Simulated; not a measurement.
# The first electron to leave Ta⁸⁺

Ta⁸⁺ stands in [Kr] 4d10 4f12 5s2 5p5. From which sub-shell is an electron easiest to take? Each removal is a run of its own. The parent's configuration is the lowest that an earlier search found at this level.

Program: a radial shooting solver on a logarithmic mesh, Libxc functionals. Level of theory: scalar-relativistic Kohn-Sham, PBE, spin-polarised, spherical densities, finite nucleus; open shells are filled with parallel spins first. These are calculated values, not measurements, unless marked.

3 further runs of the same task are left out: 3 set aside as unsound or not needed.

### Step 1. The system

| Item | Value |
| --- | --- |
| element | tantalum (Z = 73) |
| charge | +8 |
| electrons | 65 |
| configuration | [Kr] 4d10 4f12 5s2 5p5 |
| nuclear rms radius | 5.3507 fm |

Outer shells as boxes (Hund's rule):

Ta⁸⁺
```
[Kr] core
4d [↑↓][↑↓][↑↓][↑↓][↑↓]
4f [↑↓][↑↓][↑↓][↑↓][↑↓][↑ ][↑ ]
5s [↑↓]
5p [↑↓][↑↓][↑ ]
```

In the logs a row gives level, spin channel, occupation and eigenvalue; Etot, Ekin, Encl (electron-nucleus), Eh (Hartree) and Exc are energies, all in hartree; err is the last residual, it the number of iterations.

### Step 2. The parent, Ta⁸⁺

The parent was computed earlier with the same settings: E = -15584.276363 hartree. Its outer levels (eV):

| level | occupation | energy (eV) |
| --- | --- | --- |
| 4d up | 5 | -358.99 |
| 4d down | 5 | -356.65 |
| 5s up | 1 | -193.41 |
| 5s down | 1 | -191.33 |
| 4f up | 7 | -159.05 |
| 4f down | 5 | -156.63 |
| 5p up | 3 | -154.74 |
| 5p down | 2 | -152.82 |

### Step 3. Remove 5p: [Kr] 4d10 4f12 5s2 5p4

Input:

```text
Z 73
configuration [Kr] 4d10 4f12 5s2 5p4
relativity scalar-relativistic
functional pbe,pbe
spin polarised
nucleus finite rms 5.3507 fm
c 137.035999084
```

Standard output:

```text
1s      1   1.0000       -2480.87929501
2s      1   1.0000        -431.20072252
2p      1   3.0000        -378.69651171
3s      1   1.0000        -103.41774487
3p      1   3.0000         -87.79403744
3d      1   5.0000         -69.53487609
4s      1   1.0000         -25.76927306
4p      1   3.0000         -20.61625001
4d      1   5.0000         -14.01298222
4f      1   7.0000          -6.65740344
5s      1   1.0000          -7.86650484
5p      1   3.0000          -6.41495575
1s      2   1.0000       -2480.87007696
2s      2   1.0000        -431.19467318
2p      2   3.0000        -378.68783217
3s      2   1.0000        -103.36698095
3p      2   3.0000         -87.74206597
3d      2   5.0000         -69.49376181
4s      2   1.0000         -25.67401473
4p      2   3.0000         -20.52270618
4d      2   5.0000         -13.91819944
4f      2   5.0000          -6.55346434
5s      2   1.0000          -7.73607568
5p      2   1.0000          -6.28795340
Etot -15578.328455409131
Ekin 17113.433892576686
Encl -38096.20508518511
Eh 5713.778602483522
Exc -309.3358652842306
err 5.253078620954005e-09
it 16
```

E − E(parent) = 161.85 eV.

### Step 4. Remove 4f: [Kr] 4d10 4f11 5s2 5p5

Input:

```text
Z 73
configuration [Kr] 4d10 4f11 5s2 5p5
relativity scalar-relativistic
functional pbe,pbe
spin polarised
nucleus finite rms 5.3507 fm
c 137.035999084
```

Standard output:

```text
1s      1   1.0000       -2481.19119873
2s      1   1.0000        -431.57388493
2p      1   3.0000        -379.06146290
3s      1   1.0000        -103.86876834
3p      1   3.0000         -88.24345632
3d      1   5.0000         -69.97686472
4s      1   1.0000         -26.16708249
4p      1   3.0000         -20.99757746
4d      1   5.0000         -14.37562795
4f      1   7.0000          -6.99423953
5s      1   1.0000          -7.98430324
5p      1   3.0000          -6.50524619
1s      2   1.0000       -2481.18647905
2s      2   1.0000        -431.56931586
2p      2   3.0000        -379.05590231
3s      2   1.0000        -103.79507792
3p      2   3.0000         -88.16890226
3d      2   5.0000         -69.91930676
4s      2   1.0000         -26.03135697
4p      2   3.0000         -20.86559464
4d      2   5.0000         -14.24546148
4f      2   4.0000          -6.86146551
5s      2   1.0000          -7.88855843
5p      2   2.0000          -6.41951647
Etot -15577.971452157622
Ekin 17113.615375713343
Encl -38074.16037749474
Eh 5691.2945005049605
Exc -308.7209508811829
err 2.5378421289994003e-09
it 16
```

E − E(parent) = 171.57 eV.

### Step 5. Remove 5s: [Kr] 4d10 4f12 5s1 5p5

Input:

```text
Z 73
configuration [Kr] 4d10 4f12 5s1 5p5
relativity scalar-relativistic
functional pbe,pbe
spin polarised
nucleus finite rms 5.3507 fm
c 137.035999084
```

Standard output:

```text
1s      1   1.0000       -2480.94201413
2s      1   1.0000        -431.26187939
2p      1   3.0000        -378.75623970
3s      1   1.0000        -103.47844773
3p      1   3.0000         -87.85444718
3d      1   5.0000         -69.59551578
4s      1   1.0000         -25.83073125
4p      1   3.0000         -20.67763293
4d      1   5.0000         -14.07392041
4f      1   7.0000          -6.71548962
5s      1   1.0000          -7.90417554
5p      1   3.0000          -6.44565547
1s      2   1.0000       -2480.93114576
2s      2   1.0000        -431.25427374
2p      2   3.0000        -378.74745727
3s      2   1.0000        -103.42631684
3p      2   3.0000         -87.80150118
3d      2   5.0000         -69.55353981
4s      2   1.0000         -25.73348871
4p      2   3.0000         -20.58152900
4d      2   5.0000         -13.97546470
4f      2   5.0000          -6.60715622
5s      2   0.0000          -7.77158841
5p      2   2.0000          -6.32132473
Etot -15576.879403737737
Ekin 17111.37610144718
Encl -38089.13391836861
Eh 5710.115499304033
Exc -309.2370861203425
err 3.2935273571595037e-09
it 16
```

E − E(parent) = 201.28 eV.

### Step 6. Remove 4d: [Kr] 4d9 4f12 5s2 5p5

Input:

```text
Z 73
configuration [Kr] 4d9 4f12 5s2 5p5
relativity scalar-relativistic
functional pbe,pbe
spin polarised
nucleus finite rms 5.3507 fm
c 137.035999084
```

Standard output:

```text
1s      1   1.0000       -2481.47287777
2s      1   1.0000        -431.82613707
2p      1   3.0000        -379.32196535
3s      1   1.0000        -103.94160144
3p      1   3.0000         -88.31893922
3d      1   5.0000         -70.07839980
4s      1   1.0000         -26.21953382
4p      1   3.0000         -21.04918904
4d      1   5.0000         -14.42589718
4f      1   7.0000          -7.02678265
5s      1   1.0000          -7.99473807
5p      1   3.0000          -6.51307416
1s      2   1.0000       -2481.46763504
2s      2   1.0000        -431.79569166
2p      2   3.0000        -379.29544590
3s      2   1.0000        -103.87983281
3p      2   3.0000         -88.25503452
3d      2   5.0000         -70.01763801
4s      2   1.0000         -26.07257399
4p      2   3.0000         -20.90605094
4d      2   4.0000         -14.28549280
4f      2   5.0000          -6.89282035
5s      2   1.0000          -7.90508489
5p      2   2.0000          -6.43262343
Etot -15570.596687535597
Ekin 17106.01063422318
Encl -38053.97079619763
Eh 5685.789930463654
Exc -308.4264560248017
err 2.966119329913307e-09
it 16
```

E − E(parent) = 372.24 eV.

### Step 7. Results

| case | final configuration | Δ-SCF (eV) | −ε of the level emptied (eV) |
| --- | --- | --- | --- |
| remove 5p | [Kr] 4d10 4f12 5s2 5p4 | 161.85 | 152.82 |
| remove 4f | [Kr] 4d10 4f11 5s2 5p5 | 171.57 | 156.63 |
| remove 5s | [Kr] 4d10 4f12 5s1 5p5 | 201.28 | 191.33 |
| remove 4d | [Kr] 4d9 4f12 5s2 5p5 | 372.24 | 356.65 |

The 5p electron leaves first, at 161.85 eV; the next cheapest, 4f, costs 171.57 eV. 5p is also the highest occupied level of the parent. NIST lists 159 eV (theoretical); its ground configuration differs from the one found lowest here for the parent and the ion. Open shells are spherical and high-spin; term and fine-structure splittings are not resolved. Spin-orbit splitting is averaged out at the scalar-relativistic level.

Cost: 5 timed runs behind this took 0.37 to 0.55 s of wall time each (median 0.39 s), on one thread (processor not recorded).
